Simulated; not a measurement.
# GaLi− (doublet): wB97M-V, B2PLYP, RPA-PBE over a scan of the distance Ga1–Li2, aug-cc-pVDZ

How well do these functionals follow the top wave-function level for GaLi− (doublet) over a scan of the distance Ga1–Li2?

The runs use an electronic-structure code, Gaussian basis; aug-cc-pVDZ, all electrons in the functionals, frozen cores in the correlation of double hybrids and RPA.

To be run: wB97M-V, B2PLYP, RPA-PBE, at 2.274 Å; 2.567 Å; 2.809 Å; 3.022 Å; 3.427 Å; 3.837 Å; 4.491 Å; 5.075 Å; 6.133 Å; 7.617 Å; 9.781 Å (not every functional at every point).

30 further runs of the same task are left out: 12 for a known fault of the program, 14 that didn't finish, 4 set aside as unsound or not needed.

## (1) What is computed

The geometry derives from a PBE0/def2-TZVPD stationary point (not a proven minimum). One bond is set to the value named and the two fragments are kept rigid. No spin-orbit coupling is included. The filled d shell of Ga may be among the frozen orbitals whatever the setting's name suggests; the logs give the count.

2 atoms, charge -1, spin multiplicity 2.

Atoms are counted from 1 here; the program's logs count them from 0.

No contacts short enough for the rule that draws bonds.

No dispersion term is added; wB97M-V holds VV10 nonlocal correlation.

The geometry shown and the zero of energy belong to the point 2.809 Å. The yardstick, FCI, and other wave-function levels (R restricted, U unrestricted, valence and pair active spaces) come from earlier runs.

## (2) wB97M-V, 2.567 Å

Contents of in.yaml:

```yaml
crystal:
  periodic: [false, false, false]
  atoms:
    - {symbol: Ga, position_ang: [0.000000, 0.000000, 0.000000]}
    - {symbol: Li, position_ang: [0.000000, 0.000000, 2.567000]}
basis:
  gaussian: {orbitals: aug-cc-pVDZ}
total_charge: -1
magnetization: {spin_polarized: true, initial_magnetization: 1}
hamiltonian: {xc: {name: wB97M-V}}
output: {forces: true, orbitals: {seedname: orbitals}}
```

On the command line:

```bash
$ dft run in.yaml --threads 1 --pin off --events-out ev --progress --plain --max-ram 2393MiB
```

The log of the run (excerpt; [...] marks lines left out):

```text
Functional definition: wB97M-V
  name "wB97M-V"
  cite "Mardirossian & Head-Gordon, J. Chem. Phys. 144, 214110 (2016) doi:10.1063/1.4952647"
  cite "Becke, J. Chem. Phys. 107, 8554 (1997) doi:10.1063/1.475007"
  cite "Vydrov & Van Voorhis, J. Chem. Phys. 133, 244103 (2010) doi:10.1063/1.3521275"
  # Of w^i u^j: cxij and so on, Table III.
[...]
  gx(w, u) = 1 - cx + cx01*u + cx10*w
  gss(w, u) = css00 + css04*u^4 + css10*w + css20*w^2 + css43*w^4*u^3
  gos(w, u) = cos00 + cos10*w + (cos20 + cos21*u)*w^2 + (cos60 + cos61*u)*w^6
[...]
      + integral(e_c_pw_mod_opposite_spin*gos(b97_w_opposite, b97_u_opposite)) + vv10(b, c)
608 factors; integrals over basis functions are off by at most 6.0e-4 eV
233 factors; integrals over basis functions are off by at most 5.7e-5 eV
[...]
mean field -52577.75712321 eV, -1932.1969357940 hartree, gradient 1.5e-5 eV, S^2 1.217397; 9 other end points of the search recorded, 0 dependent functions left out
[...]
reference -52577.75701172 eV, -1932.1969316969 hartree; 18, 17 occupied and 41, 42 virtual orbitals, 608 factors
Total energy: -52577.75701172 eV, -1932.1969316969 hartree
Atom 0 at     0.000000     0.000000     0.000000 Å, force    -0.000000     0.000000    -0.473432 eV/Å
Atom 1 at     0.000000     0.000000     2.567000 Å, force    -0.000000     0.000000     0.473432 eV/Å
Dipole moment:     0.000000    -0.000000    -1.278693 e Å
```

It took 83 s on 1 thread of Arm Neoverse V2, shared host; peak memory 0.28 GiB.

From the report: ⟨S²⟩ of the determinant 1.217 (pure doublet: 0.75).

## (3) wB97M-V, 2.809 Å

Edit in.yaml of step 2 so:

```diff
@@ -4,3 +4,3 @@
     - {symbol: Ga, position_ang: [0.000000, 0.000000, 0.000000]}
-    - {symbol: Li, position_ang: [0.000000, 0.000000, 2.567000]}
+    - {symbol: Li, position_ang: [0.000000, 0.000000, 2.808800]}
 basis:
```

Launched as before.

The log of the run (excerpt; [...] marks lines left out):

```text
Functional definition: wB97M-V
  name "wB97M-V"
  cite "Mardirossian & Head-Gordon, J. Chem. Phys. 144, 214110 (2016) doi:10.1063/1.4952647"
  cite "Becke, J. Chem. Phys. 107, 8554 (1997) doi:10.1063/1.475007"
  cite "Vydrov & Van Voorhis, J. Chem. Phys. 133, 244103 (2010) doi:10.1063/1.3521275"
  # Of w^i u^j: cxij and so on, Table III.
[...]
  gx(w, u) = 1 - cx + cx01*u + cx10*w
  gss(w, u) = css00 + css04*u^4 + css10*w + css20*w^2 + css43*w^4*u^3
  gos(w, u) = cos00 + cos10*w + (cos20 + cos21*u)*w^2 + (cos60 + cos61*u)*w^6
[...]
      + integral(e_c_pw_mod_opposite_spin*gos(b97_w_opposite, b97_u_opposite)) + vv10(b, c)
609 factors; integrals over basis functions are off by at most 4.9e-4 eV
234 factors; integrals over basis functions are off by at most 6.1e-5 eV
[...]
mean field -52577.80813734 eV, -1932.1988105289 hartree, gradient 1.6e-6 eV, S^2 1.154818; 9 other end points of the search recorded, 0 dependent functions left out
[...]
reference -52577.80803714 eV, -1932.1988068466 hartree; 18, 17 occupied and 41, 42 virtual orbitals, 609 factors
Total energy: -52577.80803714 eV, -1932.1988068466 hartree
Atom 0 at     0.000000     0.000000     0.000000 Å, force    -0.000000     0.000000    -0.003562 eV/Å
Atom 1 at     0.000000     0.000000     2.808800 Å, force     0.000000     0.000000     0.003562 eV/Å
Dipole moment:     0.000000     0.000000    -1.281890 e Å
```

Run time: 91 s. Hardware: 1 thread of Arm Neoverse V2, shared host; peak memory 0.27 GiB.

From the report: ⟨S²⟩ of the determinant 1.155 (pure doublet: 0.75).

## (4) wB97M-V, 3.022 Å

Edit in.yaml of step 3 so:

```diff
@@ -4,3 +4,3 @@
     - {symbol: Ga, position_ang: [0.000000, 0.000000, 0.000000]}
-    - {symbol: Li, position_ang: [0.000000, 0.000000, 2.808800]}
+    - {symbol: Li, position_ang: [0.000000, 0.000000, 3.022000]}
 basis:
```

The command is unchanged.

The log of the run (excerpt; [...] marks lines left out):

```text
Functional definition: wB97M-V
  name "wB97M-V"
  cite "Mardirossian & Head-Gordon, J. Chem. Phys. 144, 214110 (2016) doi:10.1063/1.4952647"
  cite "Becke, J. Chem. Phys. 107, 8554 (1997) doi:10.1063/1.475007"
  cite "Vydrov & Van Voorhis, J. Chem. Phys. 133, 244103 (2010) doi:10.1063/1.3521275"
  # Of w^i u^j: cxij and so on, Table III.
[...]
  gx(w, u) = 1 - cx + cx01*u + cx10*w
  gss(w, u) = css00 + css04*u^4 + css10*w + css20*w^2 + css43*w^4*u^3
  gos(w, u) = cos00 + cos10*w + (cos20 + cos21*u)*w^2 + (cos60 + cos61*u)*w^6
[...]
      + integral(e_c_pw_mod_opposite_spin*gos(b97_w_opposite, b97_u_opposite)) + vv10(b, c)
609 factors; integrals over basis functions are off by at most 3.9e-4 eV
234 factors; integrals over basis functions are off by at most 7.3e-5 eV
[...]
mean field -52577.78426669 eV, -1932.1979332987 hartree, gradient 1.8e-6 eV, S^2 1.112245; 11 other end points of the search recorded, 0 dependent functions left out
[...]
reference -52577.78417366 eV, -1932.1979298798 hartree; 18, 17 occupied and 41, 42 virtual orbitals, 609 factors
Total energy: -52577.78417366 eV, -1932.1979298798 hartree
Atom 0 at     0.000000     0.000000     0.000000 Å, force     0.000000    -0.000000     0.204441 eV/Å
Atom 1 at     0.000000     0.000000     3.022000 Å, force     0.000000     0.000000    -0.204441 eV/Å
Dipole moment:    -0.000000     0.000000    -1.340752 e Å
```

It took 1.8 min on 1 thread of Arm Neoverse V2, shared host; peak memory 0.28 GiB.

From the report: ⟨S²⟩ of the determinant 1.112 (pure doublet: 0.75).

From 2.809 Å: +2.3 kJ/mol.

## (5) wB97M-V, 3.427 Å

Contents of in.yaml:

```yaml
crystal:
  periodic: [false, false, false]
  atoms:
    - {symbol: Ga, position_ang: [0.000000, 0.000000, 0.000000]}
    - {symbol: Li, position_ang: [0.000000, 0.000000, 3.427000]}
basis:
  gaussian: {orbitals: aug-cc-pVDZ}
total_charge: -1
magnetization: {spin_polarized: true, initial_magnetization: 1}
hamiltonian: {xc: {name: wB97M-V}}
output: {orbitals: {seedname: orbitals}}
```

The command is unchanged.

The log of the run (excerpt; [...] marks lines left out):

```text
Functional definition: wB97M-V
  name "wB97M-V"
  cite "Mardirossian & Head-Gordon, J. Chem. Phys. 144, 214110 (2016) doi:10.1063/1.4952647"
  cite "Becke, J. Chem. Phys. 107, 8554 (1997) doi:10.1063/1.475007"
  cite "Vydrov & Van Voorhis, J. Chem. Phys. 133, 244103 (2010) doi:10.1063/1.3521275"
  # Of w^i u^j: cxij and so on, Table III.
[...]
  gx(w, u) = 1 - cx + cx01*u + cx10*w
  gss(w, u) = css00 + css04*u^4 + css10*w + css20*w^2 + css43*w^4*u^3
  gos(w, u) = cos00 + cos10*w + (cos20 + cos21*u)*w^2 + (cos60 + cos61*u)*w^6
[...]
      + integral(e_c_pw_mod_opposite_spin*gos(b97_w_opposite, b97_u_opposite)) + vv10(b, c)
609 factors; integrals over basis functions are off by at most 4.7e-4 eV
234 factors; integrals over basis functions are off by at most 8.9e-5 eV
[...]
mean field -52577.66477058 eV, -1932.1935418976 hartree, gradient 1.9e-5 eV, S^2 1.069986; 10 other end points of the search recorded, 0 dependent functions left out
reference -52577.66468371 eV, -1932.1935387051 hartree; 18, 17 occupied and 41, 42 virtual orbitals, 609 factors
Total energy: -52577.66468371 eV, -1932.1935387051 hartree
```

It took 79 s on 1 thread of Arm Neoverse V2, shared host; peak memory 0.27 GiB.

From the report: ⟨S²⟩ of the determinant 1.070 (pure doublet: 0.75).

From 2.809 Å: +13.8 kJ/mol.

## (6) wB97M-V, 3.837 Å

Contents of in.yaml:

```yaml
crystal:
  periodic: [false, false, false]
  atoms:
    - {symbol: Ga, position_ang: [0.000000, 0.000000, 0.000000]}
    - {symbol: Li, position_ang: [0.000000, 0.000000, 3.837000]}
basis:
  gaussian: {orbitals: aug-cc-pVDZ}
total_charge: -1
magnetization: {spin_polarized: true, initial_magnetization: 1}
hamiltonian: {xc: {name: wB97M-V}}
output: {forces: true, orbitals: {seedname: orbitals}}
```

Same command.

The log of the run (excerpt; [...] marks lines left out):

```text
Functional definition: wB97M-V
  name "wB97M-V"
  cite "Mardirossian & Head-Gordon, J. Chem. Phys. 144, 214110 (2016) doi:10.1063/1.4952647"
  cite "Becke, J. Chem. Phys. 107, 8554 (1997) doi:10.1063/1.475007"
  cite "Vydrov & Van Voorhis, J. Chem. Phys. 133, 244103 (2010) doi:10.1063/1.3521275"
  # Of w^i u^j: cxij and so on, Table III.
[...]
  gx(w, u) = 1 - cx + cx01*u + cx10*w
  gss(w, u) = css00 + css04*u^4 + css10*w + css20*w^2 + css43*w^4*u^3
  gos(w, u) = cos00 + cos10*w + (cos20 + cos21*u)*w^2 + (cos60 + cos61*u)*w^6
[...]
      + integral(e_c_pw_mod_opposite_spin*gos(b97_w_opposite, b97_u_opposite)) + vv10(b, c)
609 factors; integrals over basis functions are off by at most 4.9e-4 eV
234 factors; integrals over basis functions are off by at most 9.6e-5 eV
[...]
mean field -52577.51786724 eV, -1932.1881432994 hartree, gradient 1.0e-6 eV, S^2 1.047133; 11 other end points of the search recorded, 0 dependent functions left out
[...]
reference -52577.51778062 eV, -1932.1881401161 hartree; 18, 17 occupied and 41, 42 virtual orbitals, 609 factors
Total energy: -52577.51778062 eV, -1932.1881401161 hartree
Atom 0 at     0.000000     0.000000     0.000000 Å, force    -0.000000     0.000000     0.354020 eV/Å
Atom 1 at     0.000000     0.000000     3.837000 Å, force     0.000000    -0.000000    -0.354020 eV/Å
Dipole moment:    -0.000000     0.000000    -1.819806 e Å
```

Wall time 1.7 min (1 thread of Arm Neoverse V2, shared host); peak memory 0.27 GiB.

From the report: ⟨S²⟩ of the determinant 1.047 (pure doublet: 0.75).

From 2.809 Å: +28.0 kJ/mol.

## (7) wB97M-V, 4.491 Å

Edit in.yaml of step 6 so:

```diff
@@ -4,3 +4,3 @@
     - {symbol: Ga, position_ang: [0.000000, 0.000000, 0.000000]}
-    - {symbol: Li, position_ang: [0.000000, 0.000000, 3.837000]}
+    - {symbol: Li, position_ang: [0.000000, 0.000000, 4.491000]}
 basis:
```

Launched as before.

The log of the run (excerpt; [...] marks lines left out):

```text
Functional definition: wB97M-V
  name "wB97M-V"
  cite "Mardirossian & Head-Gordon, J. Chem. Phys. 144, 214110 (2016) doi:10.1063/1.4952647"
  cite "Becke, J. Chem. Phys. 107, 8554 (1997) doi:10.1063/1.475007"
  cite "Vydrov & Van Voorhis, J. Chem. Phys. 133, 244103 (2010) doi:10.1063/1.3521275"
  # Of w^i u^j: cxij and so on, Table III.
[...]
  gx(w, u) = 1 - cx + cx01*u + cx10*w
  gss(w, u) = css00 + css04*u^4 + css10*w + css20*w^2 + css43*w^4*u^3
  gos(w, u) = cos00 + cos10*w + (cos20 + cos21*u)*w^2 + (cos60 + cos61*u)*w^6
[...]
      + integral(e_c_pw_mod_opposite_spin*gos(b97_w_opposite, b97_u_opposite)) + vv10(b, c)
609 factors; integrals over basis functions are off by at most 3.3e-4 eV
234 factors; integrals over basis functions are off by at most 9.9e-5 eV
[...]
mean field -52577.31099694 eV, -1932.1805409560 hartree, gradient 1.2e-5 eV, S^2 0.974649; 7 other end points of the search recorded, 0 dependent functions left out
[...]
reference -52577.31089872 eV, -1932.1805373467 hartree; 18, 17 occupied and 41, 42 virtual orbitals, 609 factors
Total energy: -52577.31089872 eV, -1932.1805373467 hartree
Atom 0 at     0.000000     0.000000     0.000000 Å, force     0.000000    -0.000000     0.269293 eV/Å
Atom 1 at     0.000000     0.000000     4.491000 Å, force    -0.000000    -0.000000    -0.269293 eV/Å
Dipole moment:     0.000000     0.000000    -2.415194 e Å
```

Run time: 51 s. Hardware: 1 thread of Arm Neoverse V2, shared host; peak memory 0.27 GiB.

From the report: ⟨S²⟩ of the determinant 0.975 (pure doublet: 0.75).

From 2.809 Å: +48.0 kJ/mol.

## (8) wB97M-V, 5.075 Å

Edit in.yaml of step 7 so:

```diff
@@ -4,3 +4,3 @@
     - {symbol: Ga, position_ang: [0.000000, 0.000000, 0.000000]}
-    - {symbol: Li, position_ang: [0.000000, 0.000000, 4.491000]}
+    - {symbol: Li, position_ang: [0.000000, 0.000000, 5.075000]}
 basis:
```

Launched as before.

The log of the run (excerpt; [...] marks lines left out):

```text
Functional definition: wB97M-V
  name "wB97M-V"
  cite "Mardirossian & Head-Gordon, J. Chem. Phys. 144, 214110 (2016) doi:10.1063/1.4952647"
  cite "Becke, J. Chem. Phys. 107, 8554 (1997) doi:10.1063/1.475007"
  cite "Vydrov & Van Voorhis, J. Chem. Phys. 133, 244103 (2010) doi:10.1063/1.3521275"
  # Of w^i u^j: cxij and so on, Table III.
[...]
  gx(w, u) = 1 - cx + cx01*u + cx10*w
  gss(w, u) = css00 + css04*u^4 + css10*w + css20*w^2 + css43*w^4*u^3
  gos(w, u) = cos00 + cos10*w + (cos20 + cos21*u)*w^2 + (cos60 + cos61*u)*w^6
[...]
      + integral(e_c_pw_mod_opposite_spin*gos(b97_w_opposite, b97_u_opposite)) + vv10(b, c)
608 factors; integrals over basis functions are off by at most 3.7e-4 eV
234 factors; integrals over basis functions are off by at most 1.0e-4 eV
[...]
mean field -52577.18023825 eV, -1932.1757356629 hartree, gradient 5.3e-7 eV, S^2 0.850203; 7 other end points of the search recorded, 0 dependent functions left out
[...]
reference -52577.18011767 eV, -1932.1757312316 hartree; 18, 17 occupied and 41, 42 virtual orbitals, 608 factors
Total energy: -52577.18011767 eV, -1932.1757312316 hartree
Atom 0 at     0.000000     0.000000     0.000000 Å, force    -0.000000     0.000000     0.180353 eV/Å
Atom 1 at     0.000000     0.000000     5.075000 Å, force    -0.000000     0.000000    -0.180353 eV/Å
Dipole moment:     0.000000    -0.000000    -3.251033 e Å
```

Wall time 62 s (1 thread of Arm Neoverse V2, shared host); peak memory 0.28 GiB.

From the report: ⟨S²⟩ of the determinant 0.850 (pure doublet: 0.75).

From 2.809 Å: +60.6 kJ/mol.

## (9) B2PLYP, 2.274 Å

Contents of in.yaml:

```yaml
crystal:
  periodic: [false, false, false]
  atoms:
    - {symbol: Ga, position_ang: [0.000000, 0.000000, 0.000000]}
    - {symbol: Li, position_ang: [0.000000, 0.000000, 2.274000]}
basis:
  gaussian: {orbitals: aug-cc-pVDZ}
total_charge: -1
magnetization: {spin_polarized: true, initial_magnetization: 1}
hamiltonian: {xc: {name: B2PLYP}}
correlation: {electrons: outside_noble_gas}
```

Launched as before.

The log of the run (excerpt; [...] marks lines left out):

```text
Functional definition: B2PLYP
  name "B2PLYP"
  cite "Grimme, J. Chem. Phys. 124, 034108 (2006) doi:10.1063/1.2148954"
  cite "Becke, Phys. Rev. A 38, 3098 (1988) doi:10.1103/PhysRevA.38.3098"
  cite "Lee, Yang & Parr, Phys. Rev. B 37, 785 (1988) doi:10.1103/PhysRevB.37.785"
[...]
608 factors; integrals over basis functions are off by at most 5.9e-4 eV
[...]
mean field -52568.38744426 eV, -1931.8526064437 hartree, gradient 8.2e-6 eV, S^2 1.541874; 22 other end points of the search recorded, 0 dependent functions left out
15 core orbitals not correlated: weight in the atoms' cores, before any rotation towards them, 1.000 or more for the frozen orbitals, at most 0.000 for the correlated occupied ones
reference -52568.38756097 eV, -1931.8526107329 hartree; 3, 2 occupied and 41, 42 virtual orbitals, 608 factors
second order -1.69925099 eV of doubles, -0.00000000 eV of singles
Total energy: -52568.84635874 eV, -1931.8694712398 hartree
```

Run time: 80 s. Hardware: 1 thread of Arm Neoverse V2, shared host.

From the report: ⟨S²⟩ of the determinant 1.542 (pure doublet: 0.75). The determinant is far from a pure spin state, so its energy mixes those of several spin states (harmless only where they are near-degenerate, as at dissociation).

## (10) B2PLYP, 2.567 Å

Edit in.yaml of step 9 so:

```diff
@@ -4,3 +4,3 @@
     - {symbol: Ga, position_ang: [0.000000, 0.000000, 0.000000]}
-    - {symbol: Li, position_ang: [0.000000, 0.000000, 2.274000]}
+    - {symbol: Li, position_ang: [0.000000, 0.000000, 2.567000]}
 basis:
```

Launched as before.

The log of the run (excerpt; [...] marks lines left out):

```text
Functional definition: B2PLYP
  name "B2PLYP"
  cite "Grimme, J. Chem. Phys. 124, 034108 (2006) doi:10.1063/1.2148954"
  cite "Becke, Phys. Rev. A 38, 3098 (1988) doi:10.1103/PhysRevA.38.3098"
  cite "Lee, Yang & Parr, Phys. Rev. B 37, 785 (1988) doi:10.1103/PhysRevB.37.785"
[...]
608 factors; integrals over basis functions are off by at most 6.0e-4 eV
[...]
mean field -52568.69944492 eV, -1931.8640722565 hartree, gradient 7.5e-6 eV, S^2 1.509329; 24 other end points of the search recorded, 0 dependent functions left out
15 core orbitals not correlated: weight in the atoms' cores, before any rotation towards them, 1.000 or more for the frozen orbitals, at most 0.000 for the correlated occupied ones
reference -52568.69955873 eV, -1931.8640764388 hartree; 3, 2 occupied and 41, 42 virtual orbitals, 608 factors
second order -1.70822826 eV of doubles, -0.00000000 eV of singles
Total energy: -52569.16078036 eV, -1931.8810260211 hartree
```

Wall time 86 s (1 thread of Arm Neoverse V2, shared host).

From the report: ⟨S²⟩ of the determinant 1.509 (pure doublet: 0.75). The determinant is far from a pure spin state, so its energy mixes those of several spin states (harmless only where they are near-degenerate, as at dissociation).

## (11) B2PLYP, 2.809 Å

Edit in.yaml of step 10 so:

```diff
@@ -4,3 +4,3 @@
     - {symbol: Ga, position_ang: [0.000000, 0.000000, 0.000000]}
-    - {symbol: Li, position_ang: [0.000000, 0.000000, 2.567000]}
+    - {symbol: Li, position_ang: [0.000000, 0.000000, 2.808800]}
 basis:
```

Same command.

The log of the run (excerpt; [...] marks lines left out):

```text
Functional definition: B2PLYP
  name "B2PLYP"
  cite "Grimme, J. Chem. Phys. 124, 034108 (2006) doi:10.1063/1.2148954"
  cite "Becke, Phys. Rev. A 38, 3098 (1988) doi:10.1103/PhysRevA.38.3098"
  cite "Lee, Yang & Parr, Phys. Rev. B 37, 785 (1988) doi:10.1103/PhysRevB.37.785"
[...]
609 factors; integrals over basis functions are off by at most 4.9e-4 eV
[...]
mean field -52568.76381807 eV, -1931.8664379261 hartree, gradient 3.4e-6 eV, S^2 1.489348; 21 other end points of the search recorded, 0 dependent functions left out
15 core orbitals not correlated: weight in the atoms' cores, before any rotation towards them, 1.000 or more for the frozen orbitals, at most 0.000 for the correlated occupied ones
reference -52568.76392871 eV, -1931.8664419920 hartree; 3, 2 occupied and 41, 42 virtual orbitals, 609 factors
second order -1.70458710 eV of doubles, -0.00000000 eV of singles
Total energy: -52569.22416722 eV, -1931.8833554455 hartree
```

Wall time 66 s (1 thread of Arm Neoverse V2, shared host).

From the report: ⟨S²⟩ of the determinant 1.489 (pure doublet: 0.75). The determinant is far from a pure spin state, so its energy mixes those of several spin states (harmless only where they are near-degenerate, as at dissociation).

## (12) B2PLYP, 3.022 Å

Edit in.yaml of step 11 so:

```diff
@@ -4,3 +4,3 @@
     - {symbol: Ga, position_ang: [0.000000, 0.000000, 0.000000]}
-    - {symbol: Li, position_ang: [0.000000, 0.000000, 2.808800]}
+    - {symbol: Li, position_ang: [0.000000, 0.000000, 3.022000]}
 basis:
```

Launched as before.

The log of the run (excerpt; [...] marks lines left out):

```text
Functional definition: B2PLYP
  name "B2PLYP"
  cite "Grimme, J. Chem. Phys. 124, 034108 (2006) doi:10.1063/1.2148954"
  cite "Becke, Phys. Rev. A 38, 3098 (1988) doi:10.1103/PhysRevA.38.3098"
  cite "Lee, Yang & Parr, Phys. Rev. B 37, 785 (1988) doi:10.1103/PhysRevB.37.785"
[...]
609 factors; integrals over basis functions are off by at most 3.9e-4 eV
[...]
mean field -52568.75099501 eV, -1931.8659666875 hartree, gradient 8.0e-6 eV, S^2 1.476102; 16 other end points of the search recorded, 0 dependent functions left out
15 core orbitals not correlated: weight in the atoms' cores, before any rotation towards them, 1.000 or more for the frozen orbitals, at most 0.000 for the correlated occupied ones
reference -52568.75110398 eV, -1931.8659706919 hartree; 3, 2 occupied and 41, 42 virtual orbitals, 609 factors
second order -1.69496545 eV of doubles, -0.00000000 eV of singles
Total energy: -52569.20874465 eV, -1931.8827886763 hartree
```

Wall time 42 s (1 thread of Arm Neoverse V2, shared host).

From the report: ⟨S²⟩ of the determinant 1.476 (pure doublet: 0.75). The determinant is far from a pure spin state, so its energy mixes those of several spin states (harmless only where they are near-degenerate, as at dissociation).

From 2.809 Å: +1.5 kJ/mol.

(Part 1 of 2 ends here.)
